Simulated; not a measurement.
# MnO2: a trial structure relaxed, part 3 of 4

The task: take a trial cell of MnO2 to zero force and stress.

DFT PBE, scalar-relativistic, plane waves, PAW. Earlier steps stand in the parts before.

## 4. Another rough relaxation

The end of the coarse run is the new start.

input.yaml

```yaml
crystal:
  lattice:
    - [3.5826746973, 0.0, 0.0]
    - [0.0, 3.5826746973, 0.0]
    - [0.0, 0.0, 23.8]
  atoms:
    - { symbol: Mn, position: [0.0, 0.0, 0.2941176471], spin: 2.68 }
    - { symbol: O, position: [0.0, 0.5, 0.2941176471] }
    - { symbol: O, position: [0.5, 0.0, 0.2941176471] }
  periodic: [true, true, false]
basis:
  ecutwfc: 420
kpoints:
  mp_grid: { grid: [6, 6, 1] }
hamiltonian:
  xc: pbe
scf:
  occupations: { method: gaussian, width: 0.1 }
  lower_state_search: "off"
output:
  forces: true
  stress: true
  eigenvalues: true
  populations: true
magnetization:
  spin_polarized: true
relax:
  adjacent_minimum: "off"
  f_tol: 0.04
  max_steps: 70
  cell: { stress_2d_tol: 0.16 }
```

Run with:

```sh
$ dft run input.yaml --threads 1 --pin off --max-ram 2048MiB --backend cpu --events-out ev --progress --plain --runs-dir out
```

Standard output:

```text
Warning: RAYON_NUM_THREADS=1 ignored (pool sized by the plan → 1); use --threads N
Engine: dft, aarch64-unknown-linux-gnu
Pseudopotentials: kind: paw
Pseudopotential: Mn, paw, valence charge 15, recommended cutoff 420 eV (normal), Mn.paw
Pseudopotential: O, paw, valence charge 6, recommended cutoff 420 eV (normal), O.paw
Functional definition: PBE
  parameter kappa = 0.804
  parameter beta = 0.06672455060314922
  exchange = pbe_x(kappa = kappa, mu = beta*pi^2/3)
  correlation = pbe_c(beta = beta)
Crystal: 3 atoms, lattice volume = 305.486 Å³
Basis set: ecut = 420 eV, 5915 PW (Γ), exchange–correlation on 48×48×320 points (8 copies of the dense FFT grid, shifted against one another)
Bands: 19, of which v1, the nominal top of the filled ones, is band 14 counted from 1 (13 counted from 0)
Symmetry: 16 space group operations
Space group: P4/mmm (ITA 123), of the structure as read, at distance tolerance 6.7e-5 Å
Magnetic group: BNS 123.339 (UNI 999), of the structure as read, at distance tolerance 6.7e-5 Å
k-points: 10 of 36
Non-local potential: Mn, projectors of the file, l = 0: 3, l = 1: 2, l = 2: 3, l = 3: 1
Non-local potential: O, projectors of the file, l = 0: 2, l = 1: 2, l = 2: 1
PAW form: soft (Blöchl's): semilocal exchange-correlation on the pseudo side does not see the compensation charge
PAW one-centre angular grid: Mn, 590 points (default); XC on 64 Gauss nodes
PAW one-centre angular grid: O, 110 points (default); XC on 64 Gauss nodes
Initial density: superposition of atomic densities (neutral atoms: chi_scale 0, normalization atom)
Starting moments: Σ|m| = 2.68 μB on 1 of 3 sites
Initial wavefunctions: pseudopotential atomic-orbital guess
Functional: x = pbe(κ = 0.804, μ = 0.2195149727645171), c = pbe(β = 0.06672455060314922)
SCF iter   1: F=—  HF=-5035.747486 eV  |F-HF|=—  |Δ(HF+E_count)|=         —  Δρ=4.67e-2 (↑4.15e-2 ↓4.67e-2)  dr2=2.25e1  dr2_m=3.95e-1  M=3.000 μB ∫|m|=3.049 μB  β_m=1.00  ethr=3.10e-3  ⟨swp⟩=8.0  Hψ=2252  notcnv=0
preconditioner: auto → LDOS  [metal: Δε(μ)=0.064 eV  Ē_g=11.563 eV  σ=0.100 eV  W_gap=0.35  n_scr=24 (ndim 8)  ℏωp=9.2 eV  f_vac=0.806  D(μ)=3.38/eV (n_scr^D=10)]
spin=Collinear: LDOS preconditioning applied to the charge; magnetization (m = ρ↑ − ρ↓) channel mixes plain (no charge-response kernel on spin).
SCF iter   2: F=—  HF=-5033.962898 eV  |F-HF|=—  |Δ(HF+E_count)|=    1.78e0  Δρ=3.42e-2 (↑3.42e-2 ↓3.38e-2)  dr2=1.46e1  dr2_m=3.04e-3  M=3.000 μB ∫|m|=3.072 μB  β_m=0.30  ethr=3.10e-3  ⟨swp⟩=2.3  Hψ=815  notcnv=0  defer=25
SCF iter   3: F=—  HF=-5031.851414 eV  |F-HF|=—  |Δ(HF+E_count)|=    2.11e0  Δρ=1.87e-2 (↑1.84e-2 ↓1.87e-2)  dr2=2.88e0  dr2_m=8.82e-3  M=2.985 μB ∫|m|=3.118 μB  β_m=1.00  ethr=3.10e-3  ⟨swp⟩=4.2  Hψ=876  notcnv=0  defer=26
SCF iter   4: F=—  HF=-5031.745170 eV  |F-HF|=—  |Δ(HF+E_count)|=   1.06e-1  Δρ=1.08e-2 (↑9.85e-3 ↓1.08e-2)  dr2=9.31e-1  dr2_m=1.82e-2  M=2.977 μB ∫|m|=3.182 μB  β_m=1.00  ethr=3.10e-3  ⟨swp⟩=3.4  Hψ=890  notcnv=0  defer=25
SCF iter   5: F=—  HF=-5031.791140 eV  |F-HF|=—  |Δ(HF+E_count)|=   4.60e-2  Δρ=7.80e-3 (↑7.10e-3 ↓7.80e-3)  dr2=5.89e-1  dr2_m=8.67e-3  M=2.886 μB ∫|m|=3.137 μB  β_m=0.30  ethr=3.10e-3  ⟨swp⟩=2.5  Hψ=600  notcnv=0  defer=25
SCF iter   6: F=—  HF=-5031.859433 eV  |F-HF|=—  |Δ(HF+E_count)|=   6.83e-2  Δρ=7.19e-3 (↑7.19e-3 ↓6.77e-3)  dr2=5.70e-1  dr2_m=1.48e-3  M=2.957 μB ∫|m|=3.169 μB  β_m=1.00  ethr=2.18e-3  ⟨swp⟩=3.2  Hψ=761  notcnv=0  defer=21
SCF iter   7: F=—  HF=-5031.820252 eV  |F-HF|=—  |Δ(HF+E_count)|=   3.92e-2  Δρ=2.69e-3 (↑1.93e-3 ↓2.69e-3)  dr2=5.44e-2  dr2_m=1.07e-3  M=2.948 μB ∫|m|=3.191 μB  β_m=1.00  ethr=2.11e-3  ⟨swp⟩=2.5  Hψ=526  notcnv=0  defer=21
SCF iter   8: F=—  HF=-5031.825527 eV  |F-HF|=—  |Δ(HF+E_count)|=   5.28e-3  Δρ=7.34e-4 (↑3.95e-4 ↓7.34e-4)  dr2=5.15e-4  dr2_m=7.26e-4  M=2.953 μB ∫|m|=3.213 μB  β_m=1.00  ethr=2.02e-4  ⟨swp⟩=2.1  Hψ=663  notcnv=0  defer=20
SCF iter   9: F=—  HF=-5031.830272 eV  |F-HF|=—  |Δ(HF+E_count)|=   4.75e-3  Δρ=7.52e-4 (↑7.52e-4 ↓4.22e-4)  dr2=3.24e-3  dr2_m=1.78e-4  M=2.955 μB ∫|m|=3.224 μB  β_m=1.00  ethr=1.91e-6  ⟨swp⟩=3.0  Hψ=797  notcnv=0  defer=20
SCF iter  10: F=—  HF=-5031.832678 eV  |F-HF|=—  |Δ(HF+E_count)|=   2.41e-3  Δρ=4.31e-4 (↑4.31e-4 ↓1.49e-4)  dr2=7.99e-4  dr2_m=6.73e-5  M=2.953 μB ∫|m|=3.228 μB  β_m=1.00  ethr=1.91e-6  ⟨swp⟩=2.4  Hψ=577  notcnv=0  defer=20
SCF iter  11: F=—  HF=-5031.833889 eV  |F-HF|=—  |Δ(HF+E_count)|=   1.21e-3  Δρ=1.96e-4 (↑1.96e-4 ↓4.11e-5)  dr2=1.23e-4  dr2_m=2.48e-5  M=2.951 μB ∫|m|=3.231 μB  β_m=0.30  ethr=1.91e-6  ⟨swp⟩=1.6  Hψ=468  notcnv=0  defer=20
Mixer restart at iter 11: flushing history
spin-set hold released at iteration 11 (site moments contracting): the magnetisation degrees of freedom join the quasi-Newton model from the next iteration; the mixer history was flushed
SCF iter  12: F=—  HF=-5031.834745 eV  |F-HF|=—  |Δ(HF+E_count)|=   8.56e-4  Δρ=1.90e-4 (↑1.90e-4 ↓5.23e-5)  dr2=5.85e-5  dr2_m=3.84e-5  M=2.950 μB ∫|m|=3.234 μB  β_m=0.65  ethr=4.55e-7  ⟨swp⟩=2.0  Hψ=513  notcnv=0  defer=20
SCF iter  13: F=—  HF=-5031.835700 eV  |F-HF|=—  |Δ(HF+E_count)|=   9.55e-4  Δρ=9.80e-5 (↑9.80e-5 ↓8.37e-5)  dr2=1.42e-6  dr2_m=2.25e-5  M=2.949 μB ∫|m|=3.241 μB  β_m=0.82  ethr=2.17e-7  ⟨swp⟩=2.2  Hψ=707  notcnv=0  defer=20
SCF iter  14: F=—  HF=-5031.837351 eV  |F-HF|=—  |Δ(HF+E_count)|=   1.65e-3  Δρ=4.53e-5 (↑3.14e-5 ↓4.53e-5)  dr2=3.58e-6  dr2_m=2.92e-6  M=2.949 μB ∫|m|=3.243 μB  β_m=0.87  ethr=5.26e-9  ⟨swp⟩=3.5  Hψ=874  notcnv=0  defer=20
SCF iter  15: F=—  HF=-5031.837353 eV  |F-HF|=—  |Δ(HF+E_count)|=   1.31e-6  Δρ=1.61e-5 (↑8.20e-6 ↓1.61e-5)  dr2=9.56e-7  dr2_m=2.00e-7  M=2.948 μB ∫|m|=3.244 μB  β_m=0.93  ethr=5.26e-9  ⟨swp⟩=2.0  Hψ=648  notcnv=0  defer=20
iter 16 did not close the SCF: its close was put off for a magnetic moment that had not settled (scf_convergence_deferred on its scf_iter line)
SCF iter  16: F=-5031.837354 eV  HF=-5031.837353 eV  |F-HF|=1.20e-6  |Δ(HF+E_count)|=   3.19e-8  Δρ=6.77e-6 (↑6.77e-6 ↓5.33e-6)  dr2=5.11e-8  dr2_m=7.26e-8  M=2.948 μB ∫|m|=3.245 μB  β_m=0.97  ethr=3.70e-10  ⟨swp⟩=10.1  Hψ=2560  notcnv=0
iter 17 did not close the SCF: its close was put off until two iterations running show no level that it waits for move by more than its bar (scf_convergence_deferred on its scf_iter line)
SCF iter  17: F=-5031.837354 eV  HF=-5031.837354 eV  |F-HF|=5.17e-8  |Δ(HF+E_count)|=   1.18e-6  Δρ=1.22e-6 (↑1.22e-6 ↓1.22e-6)  dr2=8.06e-9  dr2_m=1.05e-9  M=2.948 μB ∫|m|=3.245 μB  β_m=0.98  ethr=1.89e-10  ⟨swp⟩=5.6  Hψ=1689  notcnv=0
SCF iter  18: F=-5031.837354 eV  HF=-5031.837354 eV  |F-HF|=1.41e-9  |Δ(HF+E_count)|=   5.88e-8  Δρ=4.64e-7 (↑4.64e-7 ↓4.51e-7)  dr2=1.94e-9  dr2_m=5.57e-11  M=2.948 μB ∫|m|=3.245 μB  ethr=2.98e-11  ⟨swp⟩=3.6  Hψ=1327  notcnv=0
SCF 1 converged in 18 iterations: F = -5031.837354 eV  dr2 = 1.94e-9
relax step   1: F+E_penalty+E_count = -5031.83735391 eV  Δ(F+E_penalty+E_count) = +0.000e0 eV  max|allowed force component| = 6.705e-30 eV/Å  Δτ_max = 0.0000 Å  P = -0.277 N/m  Ω = 305.486 Å³  fix = [c, alpha, beta]  reactions: c +0.000 N/m  (18 SCF iters, dr2 threshold 1.00e-7 eV, accepted)
Crystal: 3 atoms, lattice volume = 305.092 Å³
Basis set: ecut = 420 eV, 5891 PW (Γ), exchange–correlation on 48×48×320 points (8 copies of the dense FFT grid, shifted against one another)
Initial density: handed on by an earlier stage of this run
Starting moments: Σ|m| = 2.68 μB on 1 of 3 sites; this step starts from the density that it was given
Initial wavefunctions: those handed on with the density
iter 1 solved again at ethr=6.20e-7 eV; its pass at ethr=3.10e-3 eV (dr2=1.67e-4 eV) is discarded
SCF iter   1: F=—  HF=-5031.837786 eV  |F-HF|=—  |Δ(HF+E_count)|=         —  Δρ=1.58e-4 (↑1.58e-4 ↓8.83e-5)  dr2=1.58e-4  dr2_m=5.28e-6  M=2.948 μB ∫|m|=3.242 μB  β_m=0.30  ethr=6.20e-7  ⟨swp⟩=2.5  Hψ=1835  notcnv=0
preconditioner: auto → Resta (q_TF=auto, 1.821 Å⁻¹)  ε∞=1.9  [insulator: Δε(μ)=0.116 eV  Ē_g=9.783 eV  σ=0.100 eV  W_gap=0.57  n_scr=24 (ndim 8)  ℏωp=9.3 eV  f_vac=0.838  D(μ)=1.81/eV (n_scr^D=6)  ε∞_Penn≈1.9  vacuum switching on, ρ_ref=6.9e-3 e/Å³]
spin=Collinear: Resta preconditioning applied to the charge; magnetization (m = ρ↑ − ρ↓) channel mixes plain (no charge-response kernel on spin).
SCF iter   2: F=—  HF=-5031.837790 eV  |F-HF|=—  |Δ(HF+E_count)|=   4.16e-6  Δρ=1.49e-4 (↑1.31e-4 ↓1.49e-4)  dr2=2.20e-4  dr2_m=1.46e-6  M=2.949 μB ∫|m|=3.243 μB  β_m=0.22  ethr=5.86e-7  ⟨swp⟩=2.4  Hψ=557  notcnv=0
SCF iter   3: F=—  HF=-5031.837767 eV  |F-HF|=—  |Δ(HF+E_count)|=   2.32e-5  Δρ=4.43e-5 (↑4.43e-5 ↓2.55e-5)  dr2=5.20e-6  dr2_m=2.32e-6  M=2.948 μB ∫|m|=3.242 μB  β_m=0.39  ethr=5.86e-7  ⟨swp⟩=1.6  Hψ=443  notcnv=0
SCF iter   4: F=—  HF=-5031.837766 eV  |F-HF|=—  |Δ(HF+E_count)|=   6.78e-7  Δρ=1.97e-5 (↑1.97e-5 ↓1.51e-5)  dr2=2.33e-7  dr2_m=7.78e-7  M=2.948 μB ∫|m|=3.242 μB  β_m=0.52  ethr=1.92e-8  ⟨swp⟩=2.6  Hψ=601  notcnv=0
iter 5 did not close the SCF: its close was put off for a magnetic moment that had not settled (scf_convergence_deferred on its scf_iter line)
SCF iter   5: F=-5031.837766 eV  HF=-5031.837766 eV  |F-HF|=6.28e-8  |Δ(HF+E_count)|=   3.76e-7  Δρ=8.84e-6 (↑8.84e-6 ↓4.57e-6)  dr2=9.59e-8  dr2_m=1.10e-7  M=2.948 μB ∫|m|=3.242 μB  β_m=0.73  ethr=7.09e-10  ⟨swp⟩=7.6  Hψ=1871  notcnv=0
SCF iter   6: F=-5031.837766 eV  HF=-5031.837766 eV  |F-HF|=3.19e-8  |Δ(HF+E_count)|=   3.55e-8  Δρ=2.27e-6 (↑2.27e-6 ↓2.12e-6)  dr2=3.86e-8  dr2_m=3.16e-9  M=2.948 μB ∫|m|=3.242 μB  ethr=3.55e-10  ⟨swp⟩=2.5  Hψ=1318  notcnv=0
SCF 2 converged in 6 iterations: F = -5031.837766 eV  dr2 = 3.86e-8
relax step   2: F+E_penalty+E_count = -5031.83776627 eV  Δ(F+E_penalty+E_count) = -4.124e-4 eV  max|allowed force component| = 1.341e-29 eV/Å  Δτ_max = 0.0000 Å  P = -0.146 N/m  Ω = 305.092 Å³  energy of the carried Pulay correction = +1.933e-4 eV  fix = [c, alpha, beta]  reactions: c +0.000 N/m  (6 SCF iters, dr2 threshold 1.91e-7 eV, accepted)
Initial wavefunctions: pseudopotential atomic-orbital guess (no wavefunctions were taken with the density)
iter 1 solved again at ethr=3.80e-7 eV; its pass at ethr=3.10e-3 eV (dr2=1.03e-4 eV) is discarded
SCF iter   1: F=—  HF=-5031.837482 eV  |F-HF|=—  |Δ(HF+E_count)|=         —  Δρ=4.21e-6 (↑3.84e-6 ↓4.21e-6)  dr2=8.95e-8  dr2_m=3.30e-9  M=2.948 μB ∫|m|=3.242 μB  β_m=0.30  ethr=3.80e-7  ⟨swp⟩=4.5  Hψ=3552  notcnv=0
eigensolver tolerance schedule: the retry pair's looser diagonalisation over-reported the residual by 1144.80 of it (diagonalisation noise at 0.16 of the residual, at the tolerance the schedule requests for it); recorded, not acted on — ethr = c·dr2/N_el stays at c = 1.0e-1
preconditioner: auto → Resta (q_TF=auto, 1.821 Å⁻¹)  ε∞=1.9  [insulator: Δε(μ)=0.116 eV  Ē_g=9.778 eV  σ=0.100 eV  W_gap=0.56  n_scr=24 (ndim 8)  ℏωp=9.3 eV  f_vac=0.838  D(μ)=1.81/eV (n_scr^D=6)  ε∞_Penn≈1.9  vacuum switching on, ρ_ref=6.9e-3 e/Å³]
spin=Collinear: Resta preconditioning applied to the charge; magnetization (m = ρ↑ − ρ↓) channel mixes plain (no charge-response kernel on spin).
SCF iter   2: F=—  HF=-5031.837499 eV  |F-HF|=—  |Δ(HF+E_count)|=   1.79e-5  Δρ=4.86e-6 (↑4.86e-6 ↓3.28e-6)  dr2=1.64e-7  dr2_m=3.04e-9  M=2.948 μB ∫|m|=3.242 μB  β_m=0.30  ethr=3.31e-10  ⟨swp⟩=3.4  Hψ=821  notcnv=0
SCF iter   3: F=—  HF=-5031.837499 eV  |F-HF|=—  |Δ(HF+E_count)|=   1.47e-8  Δρ=1.75e-6 (↑1.73e-6 ↓1.75e-6)  dr2=4.88e-9  dr2_m=1.17e-9  M=2.948 μB ∫|m|=3.242 μB  β_m=0.51  ethr=3.31e-10  ⟨swp⟩=1.7  Hψ=454  notcnv=0
SCF iter   4: F=—  HF=-5031.837499 eV  |F-HF|=—  |Δ(HF+E_count)|=   1.01e-8  Δρ=8.19e-7 (↑2.94e-7 ↓8.19e-7)  dr2=2.73e-9  dr2_m=3.42e-10  M=2.948 μB ∫|m|=3.242 μB  β_m=0.49  ethr=1.81e-11  ⟨swp⟩=2.3  Hψ=609  notcnv=0
SCF iter   5: F=-5031.837499 eV  HF=-5031.837499 eV  |F-HF|=1.82e-12  |Δ(HF+E_count)|=  4.55e-12  Δρ=3.13e-7 (↑2.18e-7 ↓3.13e-7)  dr2=6.62e-11  dr2_m=1.85e-10  M=2.948 μB ∫|m|=3.242 μB  ethr=1.14e-12  ⟨swp⟩=7.5  Hψ=1962  notcnv=0
SCF 3 converged in 5 iterations: F = -5031.837499 eV  dr2 = 6.62e-11
relax step   3: F+E_penalty+E_count = -5031.83749949 eV  Δ(F+E_penalty+E_count) = +2.668e-4 eV  max|allowed force component| = 9.992e-30 eV/Å  Δτ_max = 0.0000 Å  P = -0.150 N/m  Ω = 305.092 Å³  fix = [c, alpha, beta]  reactions: c +0.000 N/m  stress off target by 1.50e-1 N/m on what of the cell is left free  SCF on the basis re-selected at this cell (its energy is not comparable with the rows above)  (5 SCF iters)
basis re-selected at this cell: Δ(F+E_penalty+E_count) = +2.668e-4 eV, ΔP = -0.004 N/m vs the last step (what re-selecting the basis moved, of the pressure what is left beyond the Pulay correction that the steps carried, after the strain that the cell walked since its last selection, with what the two solves' SCF thresholds leave and, on support functions, any second-order correction that the steps lacked; it is no measure of the basis error at this ecutwfc). This SCF's stress stands 1.50e-1 N/m from its target on what of the cell is left free (relax.cell.stress_2d_tol is 1.60e-1 N/m) and its largest allowed force component is 9.99e-30 eV/Å (relax.f_tol is 4.00e-2 eV/Å): within both
SCF converged after 5 iterations
Magnetization: 2.9483 μB (14.9741 up, 12.0259 down)
Absolute magnetization: 3.2540 μB (∫|ρ↑−ρ↓|, with the PAW one-centre terms)
Spin contamination: 0.1352 ħ² per cell (⟨S²⟩ above its minimum at these occupations)
Per-site moments (μB) at R_I (Å): [(2.3499909308001525, 0.7384492329659618), (-0.032135255646335424, 0.7384492329659618), (-0.0321352556463349, 0.7384492329659618)]
Free energy (F): -5031.837499 eV
Harris-Foulkes:  -5031.837499 eV  (|F-HF|=1.82e-12)
Internal energy: -5031.828454 eV  (E = F + TS)
E sigma→0 (E₀):  -5031.832976 eV
Entropy (-TS):   -0.009046 eV (-3.015 meV/atom)
Fermi energy:    -5.034655 eV
--- Per-component energies (eV) ---
  E_band       = -714.234377
  E_kinetic    = 645.751825
  E_local      = -31114.542114  (includes V_loc(G=0)·N_el)
  E_nonlocal   = 334.032393
  E_hartree    = 15055.163432
  E_xc         = -258.150048
  E_vxc        = -329.528509  (∫ρ·V_xc dr)
  E_paw        = -1610.875717  (= ΣΔE_a)
  E_vpaw       = -360.279514  (= ΣTr[D̂ρ^β])
  E_aug_tail   = 0.004818  (compensation charges beyond the density's cutoff)
  E_ewald      = 11916.786958
  E_smearing   = -0.009046  (= −TS)
  E_closure    = 0.000000  (closes the sum)
  Σ components = -5031.837499   (vs F -5031.837499, Δ=0.00e0)
--- Forces (eV/Å), atoms counted from 1 ---
  atom   1  Mn    -0.00000000    -0.00000000     0.00000000
  atom   2  O      0.00000000    -0.00000000     0.00000000
  atom   3  O     -0.00000000     0.00000000     0.00000000
  max |Σ_I F_I| component: 8.68e-30 eV/Å
--- 2D stress c σ (N/m, compression-positive) ---
       -0.150003       0.000000       0.000000
        0.000000      -0.150003       0.000000
        0.000000       0.000000       0.000000
  P = ½ c Tr σ = -0.1500 N/m
--- Band table (eV; the first three rows and the last of 20) ---
  k-point 0 ↑: bands = ["-87.0457", "-55.7763", "-55.7302", "-55.7302", "-23.7580", "-22.5386", "-9.1081", "-9.1081", "-8.7675", "-7.7951", "-7.7951", "-7.7738", "-7.6935", "-6.7671", "-6.0081", "-6.0081", "-5.3738", "-1.0564", "-0.5737"]
  k-point 1 ↑: bands = ["-87.0457", "-55.7761", "-55.7329", "-55.7300", "-23.6078", "-22.5167", "-10.0867", "-9.1856", "-9.1403", "-8.0595", "-7.8309", "-7.7898", "-7.5835", "-6.6552", "-6.1674", "-5.5400", "-4.2830", "-0.6635", "-0.3007"]
  k-point 2 ↑: bands = ["-87.0457", "-55.7756", "-55.7383", "-55.7295", "-23.2939", "-22.4589", "-11.5714", "-9.6562", "-9.3846", "-8.3481", "-7.8021", "-7.7792", "-7.4941", "-7.1110", "-5.2591", "-4.8353", "-3.3228", "0.3967", "0.4594"]
  k-point 9 ↓: bands = ["-83.8892", "-53.0044", "-53.0044", "-52.0007", "-22.3507", "-22.3507", "-11.7318", "-11.4372", "-10.6839", "-8.5774", "-8.5774", "-5.1395", "-3.9354", "-2.6907", "-2.6090", "-2.6090", "1.5828", "2.5786", "4.6408"]
--- Relaxed structure (2 steps of the walk, 2 accepted, 1 SCFs on fresh bases) ---
  F+E_penalty+E_count = -5031.83749949 eV   max|allowed force component| = 9.992e-30 eV/Å   (the final SCF, on the basis selected at the relaxed cell)
  cell:  # Å, volume = 305.0917 Å³
    - [3.5803599174107235, 2.561281430221997e-35, 0.0]
    - [2.561281430221997e-35, 3.5803599174107235, 0.0]
    - [0.0, 0.0, 23.8]
  atoms:
    - { symbol: Mn, position: [6.999578509441842e-38, -5.249683882081381e-38, 0.2941176471] }
    - { symbol: O, position: [5.949641733025563e-37, 0.5, 0.2941176471] }
    - { symbol: O, position: [0.5, 0.0, 0.2941176471] }
--- Löwdin populations: 3 sites ---
  site symbol       q [e]    m [muB]
     0     Mn     13.6754     2.9239
     1      O      6.6089    -0.0057
     2      O      6.6089    -0.0057
  spilling = 0.003957 (of n_electrons = 27.000000)
```

Wall time 30 s (1 thread of Arm Neoverse V1, shared host); peak memory 0.52 GiB.

The steps of the relaxation:

| step | energy from step 1 (eV/cell) | largest force component (eV/Å) | area (Å²) |
| --- | --- | --- | --- |
| 1 | 0.0000 | 0.0000 | 12.836 |
| 2 | -0.0004 | 0.0000 | 12.819 |
| 3 | -0.0001 | 0.0000 | 12.819 |

Step 1 is the start. The plane-wave basis is chosen anew at step 3, where the geometry repeats and the energy can jump.

|  | before | after |
| --- | --- | --- |
| a (Å) | 3.583 | 3.580 |
| b (Å) | 3.583 | 3.580 |
| γ (°) | 90.0 | 90.0 |
| area (Å²/atom) | 4.28 | 4.27 |
| thickness between outermost nuclei (Å) | 0.00 | 0.00 |
| shortest distance (Å) | 1.791 | 1.790 |
| layer group | p4/mmm (No. 61) | p4/mmm (No. 61) |

Site by site:

| atom | moment in the atom's sphere (μB) | Löwdin electrons |
| --- | --- | --- |
| Mn1 | 2.35 | 13.68 |
| O2 | -0.03 | 6.61 |
| O3 | -0.03 | 6.61 |

(Part 3 of 4 ends here.)
